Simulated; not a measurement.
# V on a Sn site in SnO2 (Cassiterite)

A defect calculation: V on a Sn site in SnO2 (Cassiterite), supercell of 48 sites, in the charges +1, 0.

Computed with an electronic-structure code (DFT PBE, scalar-relativistic, plane waves, PAW, unless a step's input says otherwise).

3 further runs of the same task are left out: 3 set aside as unsound or not needed.

### 1 The structure to begin with

It takes space group P4_2/mnm (No. 136, tetragonal). The conventional cell has a = 4.827 Å, b = 4.827 Å, c = 3.238 Å, α = 90.00°, β = 90.00°, γ = 90.00°. Sn (site symmetry mmm) has 6 O at 2.09 Å as nearest neighbours. Around O (site symmetry m2m) lie 3 Sn at 2.09 Å.

Coordinates:

```
CELL_PARAMETERS angstrom
4.82742 0.00000 0.00000
0.00000 4.82742 0.00000
0.00000 0.00000 3.23807
ATOMIC_POSITIONS crystal
Sn 0.00000 0.00000 0.00000
Sn 0.50000 0.50000 0.50000
O 0.30654 0.30654 0.00000
O 0.19346 0.80654 0.50000
O 0.69346 0.69346 0.00000
O 0.80654 0.19346 0.50000
```

It is the result of an earlier relaxation at this level (volume 12.58 Å³/atom; gap on the mesh: 0.68 eV).

The host's static dielectric tensor, from an earlier linear-response run, has a mean of 12.98.

The perfect supercell (rows -1 -1 2; -1 1 -2; 1 -1 -2 in vectors of this cell) comes from an earlier run at this level (48 atoms, E(σ→0) -114543.7610 eV, gap 1.81 eV on its own mesh).

### 2 Setting up the defect

The atom at (0.500, 0.000, 0.500) of the supercell is replaced. A small random displacement (spread 0.05 Å) lets the symmetry of the site break. Its neighbours are 6 O at 2.09 Å.

### 3 Charge state 0

input.yaml reads:

```yaml
crystal:
  lattice:
    - [-4.8274195328, -4.8274195328, 6.4761384858]
    - [-4.8274195328, 4.8274195328, -6.4761384858]
    - [4.8274195328, -4.8274195328, -6.4761384858]
  atoms:
    - { symbol: V, position: [0.4941845961, 0.0006340875, 0.4909596349], spin: 2.0 }
    - { symbol: Sn, position: [0.5, 0.75, 0.25] }
    - { symbol: Sn, position: [0.5, 0.5, 0.0] }
    - { symbol: Sn, position: [0.5, 0.25, 0.75] }
    - { symbol: Sn, position: [0.0, 0.0, 0.0] }
    - { symbol: Sn, position: [0.0, 0.75, 0.75] }
    - { symbol: Sn, position: [0.0, 0.5, 0.5] }
    - { symbol: Sn, position: [0.0, 0.25, 0.25] }
    - { symbol: Sn, position: [0.0, 0.375, 0.875] }
    - { symbol: Sn, position: [0.0, 0.125, 0.625] }
    - { symbol: Sn, position: [0.0, 0.875, 0.375] }
    - { symbol: Sn, position: [0.0, 0.625, 0.125] }
    - { symbol: Sn, position: [0.5, 0.375, 0.375] }
    - { symbol: Sn, position: [0.5, 0.125, 0.125] }
    - { symbol: Sn, position: [0.5, 0.875, 0.875] }
    - { symbol: Sn, position: [0.5, 0.625, 0.625] }
    - { symbol: O, position: [0.19345573, 0.346727865, 0.846727865] }
    - { symbol: O, position: [0.19345573, 0.096727865, 0.596727865] }
    - { symbol: O, position: [0.1916665878, 0.8422998666, 0.3445768315] }
    - { symbol: O, position: [0.19345573, 0.596727865, 0.096727865] }
    - { symbol: O, position: [0.69345573, 0.346727865, 0.346727865] }
    - { symbol: O, position: [0.69345573, 0.096727865, 0.096727865] }
    - { symbol: O, position: [0.69345573, 0.846727865, 0.846727865] }
    - { symbol: O, position: [0.69345573, 0.596727865, 0.596727865] }
    - { symbol: O, position: [0.0, 0.528272135, 0.721727865] }
    - { symbol: O, position: [0.0, 0.278272135, 0.471727865] }
    - { symbol: O, position: [0.0, 0.028272135, 0.221727865] }
    - { symbol: O, position: [0.0, 0.778272135, 0.971727865] }
    - { symbol: O, position: [0.5, 0.528272135, 0.221727865] }
    - { symbol: O, position: [0.5, 0.278272135, 0.971727865] }
    - { symbol: O, position: [0.4984621095, 0.0271982008, 0.7199650766] }
    - { symbol: O, position: [0.5014803183, 0.7880997389, 0.4796820222] }
    - { symbol: O, position: [0.80654427, 0.403272135, 0.903272135] }
    - { symbol: O, position: [0.8213504129, 0.1630081965, 0.6675306654] }
    - { symbol: O, position: [0.80654427, 0.903272135, 0.403272135] }
    - { symbol: O, position: [0.80654427, 0.653272135, 0.153272135] }
    - { symbol: O, position: [0.30654427, 0.403272135, 0.403272135] }
    - { symbol: O, position: [0.30654427, 0.153272135, 0.153272135] }
    - { symbol: O, position: [0.30654427, 0.903272135, 0.903272135] }
    - { symbol: O, position: [0.30654427, 0.653272135, 0.653272135] }
    - { symbol: O, position: [0.0, 0.221727865, 0.028272135] }
    - { symbol: O, position: [0.0, 0.971727865, 0.778272135] }
    - { symbol: O, position: [0.0, 0.721727865, 0.528272135] }
    - { symbol: O, position: [0.0, 0.471727865, 0.278272135] }
    - { symbol: O, position: [0.5003727179, 0.2291424717, 0.5285743667] }
    - { symbol: O, position: [0.508133754, 0.9777297387, 0.2905922571] }
    - { symbol: O, position: [0.5, 0.721727865, 0.028272135] }
    - { symbol: O, position: [0.5, 0.471727865, 0.778272135] }
  host:
    lattice:
      - [4.8274195328, 0.0, 0.0]
      - [0.0, 4.8274195328, 0.0]
      - [0.0, 0.0, 3.2380692429]
    atoms:
      - { symbol: Sn, position: [0.0, 0.0, 0.0] }
      - { symbol: Sn, position: [0.5, 0.5, 0.5] }
      - { symbol: O, position: [0.30654427, 0.30654427, 0.0] }
      - { symbol: O, position: [0.19345573, 0.80654427, 0.5] }
      - { symbol: O, position: [0.69345573, 0.69345573, 0.0] }
      - { symbol: O, position: [0.80654427, 0.19345573, 0.5] }
basis:
  ecutwfc: 420
  xc_grid: 2
kpoints:
  mp_grid: { grid: [2, 2, 2], shift: [0.5, 0.5, 0.5] }
hamiltonian:
  xc: pbe
scf:
  occupations: { method: gaussian, width: 0.01 }
output:
  forces: true
  stress: false
  eigenvalues: true
  populations: true
  charged_corrections:
    defect_position: [0.5, 0.0, 0.5]
    epsilon: [[14.0234, 0.0, 0.0], [0.0, 14.0234, 0.0], [0.0, 0.0, 10.9]]
  write_density: true
  write_potential: true
  elf: true
  volumetric_format: npy
magnetization:
  spin_polarized: true
relax:
  adjacent_minimum: "off"
  f_tol: 0.025
  max_steps: 60
```

Run with:

```bash
> dft run input.yaml --threads 8 --pin off --max-ram 22528MiB --backend cpu --events-out ev --progress --plain --runs-dir out
```

The log of the run (excerpt; [...] marks lines left out):

```text
Warning: RAYON_NUM_THREADS=8 ignored (pool sized by the plan → 8); use --threads N
[...]
Pseudopotentials: kind: paw
Pseudopotential: V, paw, valence charge 13, recommended cutoff 420 eV (normal), V.paw
Pseudopotential: Sn, paw, valence charge 14, recommended cutoff 420 eV (normal), Sn.paw
Pseudopotential: O, paw, valence charge 6, recommended cutoff 420 eV (normal), O.paw
Functional definition: PBE
[...]
Crystal: 48 atoms, lattice volume = 603.679 Å³
Basis set: ecut = 420 eV, 11809 PW (Γ), exchange–correlation on 128×128×128 points (8 copies of the dense FFT grid, shifted against one another)
Bands: 257, of which v1, the nominal top of the filled ones, is band 208 counted from 1 (207 counted from 0)
[...]
relax step   1: F+E_penalty+E_count = -111432.76036222 eV  Δ(F+E_penalty+E_count) = +0.000e0 eV  max|allowed force component| = 2.201e0 eV/Å  Δτ_max = 0.0000 Å  (12 SCF iters, dr2 threshold 1.56e-5 eV, accepted)
[...]
relax step   2: F+E_penalty+E_count = -111433.48847744 eV  Δ(F+E_penalty+E_count) = -7.281e-1 eV  max|allowed force component| = 8.220e-1 eV/Å  Δτ_max = 0.1734 Å  (9 SCF iters, dr2 threshold 1.00e-4 eV, accepted)
[...]
spin=Collinear: Resta preconditioning applied to the charge; magnetization (m = ρ↑ − ρ↓) channel mixes plain (no charge-response kernel on spin).
[...]
SCF iter   4: F=—  HF=-111433.613783 eV  |F-HF|=—  |Δ(HF+E_count)|=   3.38e-4  Δρ=2.22e-4 (↑2.22e-4 ↓2.13e-4)  dr2=1.15e-3  dr2_m=3.08e-5  M=1.000 μB ∫|m|=1.287 μB  β_m=0.65  ethr=1.95e-6  ⟨swp⟩=2.0  Hψ=3765  notcnv=0  defer=347
```

### 4 The output, continued: V on a Sn site (a), charge +0, atoms relaxed at the host's cell

Output, continued (excerpt; [...] marks lines left out):

```text
SCF iter   5: F=—  HF=-111433.613867 eV  |F-HF|=—  |Δ(HF+E_count)|=   8.40e-5  Δρ=1.07e-4 (↑1.07e-4 ↓1.02e-4)  dr2=2.71e-4  dr2_m=1.85e-6  M=1.000 μB ∫|m|=1.287 μB  β_m=0.64  ethr=2.78e-7  ⟨swp⟩=2.0  Hψ=3759  notcnv=0  defer=347
[...]
relax step   3: F+E_penalty+E_count = -111433.61382475 eV  Δ(F+E_penalty+E_count) = -1.253e-1 eV  max|allowed force component| = 1.219e-1 eV/Å  Δτ_max = 0.0762 Å  (9 SCF iters, dr2 threshold 4.22e-5 eV, accepted)
[...]
  atom   2  Sn     0.00030453    -0.00083662    -0.00470201
  atom   3  Sn    -0.00032370     0.00026677    -0.00043679
  atom   4  Sn     0.00002174    -0.00038276     0.00372908
  atom   5  Sn    -0.00008914    -0.00053470     0.00019428
  atom   6  Sn    -0.00058156    -0.00031660    -0.00032276
  atom   7  Sn    -0.00067009     0.00030595     0.00048330
  atom   8  Sn     0.00034746    -0.00011747    -0.00016504
[...]
--- Band table (eV; the first three rows and the last of 8) ---
[...]
```

### 5 The output, continued: V on a Sn site (a), charge +0, atoms relaxed at the host's cell

Output, continued (excerpt; [...] marks lines left out):

```text
[...]
--- Relaxed structure (5 steps of the walk, 5 accepted, 0 SCFs on fresh bases) ---
  F+E_penalty+E_count = -111433.61700570 eV   max|allowed force component| = 1.168e-2 eV/Å
  atoms:
    - { symbol: V, position: [0.5002092615055059, 0.0005280626419637586, 0.5003949359594474] }
    - { symbol: Sn, position: [0.5003088759126155, 0.7526193238705727, 0.2524923160590449] }
[...]
     0      V     11.5511     1.0297
     1     Sn     12.3111     0.0231
     2     Sn     12.2947     0.0010
     3     Sn     12.3111     0.0231
     4     Sn     12.2806     0.0004
     5     Sn     12.2838     0.0001
     6     Sn     12.2806     0.0004
     7     Sn     12.2838     0.0001
     8     Sn     12.2904     0.0011
     9     Sn     12.2904     0.0011
    10     Sn     12.2904     0.0011
    11     Sn     12.2904     0.0011
    12     Sn     12.2936     0.0040
    13     Sn     12.2936     0.0040
```

### 6 The log goes on: V on a Sn site (a), charge +0, atoms relaxed at the host's cell

The log, continued (excerpt; [...] marks lines left out):

```text
    14     Sn     12.2936     0.0040
    15     Sn     12.2936     0.0040
    16      O      6.7898    -0.0009
    17      O      6.7926     0.0047
    18      O      6.7450    -0.0248
    19      O      6.7926     0.0047
    20      O      6.7929     0.0005
    21      O      6.7923     0.0011
    22      O      6.7929     0.0005
    23      O      6.7923     0.0011
    24      O      6.7937    -0.0002
    25      O      6.7937    -0.0002
[...]
    35      O      6.7898    -0.0009
    36      O      6.7923     0.0011
    37      O      6.7929     0.0005
    38      O      6.7923     0.0011
    39      O      6.7929     0.0005
    40      O      6.7937    -0.0002
    41      O      6.7937    -0.0002
    42      O      6.7937    -0.0002
    43      O      6.7937    -0.0002
    44      O      6.7451    -0.0211
    45      O      6.7451    -0.0211
    46      O      6.7913     0.0016
    47      O      6.7913     0.0016
  spilling = 0.004796 (of n_electrons = 415.000000)
```

Run time: 3.2 min. Hardware: 8 threads of Intel Xeon Platinum 8259CL at 2.50GHz (Skylake/Cascade Lake), shared host; peak memory 5.6 GiB.

The steps of the relaxation:

```csv
step,energy from step 1 (eV/cell),largest force component (eV/Å)
1,0.0000,2.2007
2,-0.7281,0.8220
3,-0.8535,0.1219
4,-0.8566,0.0118
5,-0.8566,0.0117
```

Step 1 is the start. Step 5 solves the same geometry again.

The atom that moved most is O34, by 0.22 Å.

The cell's moment is 1.00 μB; within the atoms' spheres the largest parts sit on V1 (0.80).

For the maps the cell is shifted so that the defect's site lies at its middle.

Density in a lattice plane of the grid's cell (edges 9.41 and 9.41 Å, at 0.500 of the third edge), which holds V and Sn and O.

Values in e/Å³, 12 rows by 12 columns:
```
 1.30  0.24  0.17  0.32  3.44  4.30  0.21  0.05  0.17  2.28  0.94  0.35
 2.24  0.17  0.05  0.20  4.50  4.35  0.29  0.13  0.24  1.22  0.33  0.93
 4.59  0.33  0.20  0.20  0.21  0.36  3.73  1.61  1.41 16.97  1.23  2.28
 0.33  3.44  4.70  0.21  0.05  0.21  3.56  1.15  0.39  1.42  0.24  0.17
 0.19  4.12  4.34  0.36  0.21  0.21  1.19  0.32  1.14  1.61  0.13  0.05
 0.20  0.21  0.28  3.70  3.68  1.14 16.56  1.19  3.55  3.75  0.29  0.21
 0.19  0.05  0.12  1.55  1.14  0.31  1.15  0.21  0.21  0.36  4.32  4.30
 0.33  0.18  0.24  1.45  0.40  1.13  3.67  0.21  0.05  0.21  4.50  3.47
 4.57  2.37  1.18 16.94  1.46  1.55  3.72  0.36  0.21  0.20  0.20  0.32
 2.16  0.94  0.33  1.19  0.24  0.12  0.28  4.32  4.70  0.20  0.05  0.16
 1.33  0.36  0.93  2.36  0.18  0.05  0.20  4.12  3.47  0.33  0.17  0.24
17.02  1.34  2.16  4.59  0.33  0.19  0.20  0.19  0.33  4.57  2.25  1.30
```
Columns run along the first of these edges and rows up along the second, over one cell in 12 and 12 even steps from the bottom left corner. Atoms in the plane (fractional): V at (0.50, 0.50), Sn at (0.25, 0.25), Sn at (0.00, 0.00), Sn at (0.75, 0.75), Sn at (0.87, 0.38), Sn at (0.62, 0.13), Sn at (0.38, 0.87), Sn at (0.13, 0.62), O at (0.03, 0.22), O at (0.78, 0.97), O at (0.52, 0.71), O at (0.29, 0.48), O at (0.71, 0.52), O at (0.48, 0.29), O at (0.22, 0.03), O at (0.97, 0.78).

ELF in the same plane.

Ten even steps from '0' (0.00) to '9' (0.83):
```
012378832221100049759521
221012120002100027996112
972000120002111012221169
794000112123776221012595
893111011139989420002596
832222100059659421012378
220002100038997112221112
120002222011221169861000
112223898428882695883000
011128959729793795982111
100038859628882489832221
100015896112211022220002
221112221179983000120002
887321012495695000112223
869520002498993111011139
759521012267732122100049
996112221011120002100027
221169972000120002121012
012495794000112223887321
002596893111011139869520
```
Columns run along the first of these edges and rows up along the second, over one cell in 24 and 20 even steps from the bottom left corner. Atoms in the plane (fractional): V at (0.50, 0.50), Sn at (0.25, 0.25), Sn at (0.00, 0.00), Sn at (0.75, 0.75), Sn at (0.87, 0.38), Sn at (0.62, 0.13), Sn at (0.38, 0.87), Sn at (0.13, 0.62), O at (0.03, 0.22), O at (0.78, 0.97), O at (0.52, 0.71), O at (0.29, 0.48), O at (0.71, 0.52), O at (0.48, 0.29), O at (0.22, 0.03), O at (0.97, 0.78).

Both are smooth fields of the valence electrons: close to the nuclei they are not physical.

Spin density (up less down) in a lattice plane of the grid's cell (edges 9.41 and 9.41 Å, at 0.500 of the third edge), which holds V and Sn and O.

Ten even steps from ' ' (-0.03 e/Å³) to '@' (1.38 e/Å³):
```
                                                
                                                
                                                
                                                
                                                
                                                
                                                
                                                
                    ..**--++..                  
                      ==@@==                    
                    ..++--**..                  
                                                
                                                
                                                
                                                
                                                
                                                
                                                
                                                
                                                
```
Columns run along the first of these edges and rows up along the second, over one cell in 24 and 20 even steps from the bottom left corner. Atoms in the plane (fractional): V at (0.50, 0.50), Sn at (0.25, 0.25), Sn at (0.00, 0.00), Sn at (0.75, 0.75), Sn at (0.87, 0.38), Sn at (0.62, 0.13), Sn at (0.38, 0.87), Sn at (0.13, 0.62), O at (0.03, 0.22), O at (0.78, 0.97), O at (0.52, 0.71), O at (0.29, 0.48), O at (0.71, 0.52), O at (0.48, 0.29), O at (0.22, 0.03), O at (0.97, 0.78).

Outside the cores ELF peaks at 0.87 beside O, off the lines to its neighbours, 0.7 Å from O; 0.84 on the O–V line, 0.6 Å from O; 0.83 in the shell around O, 0.7 Å from O.

(Part 1 of 3 ends here.)
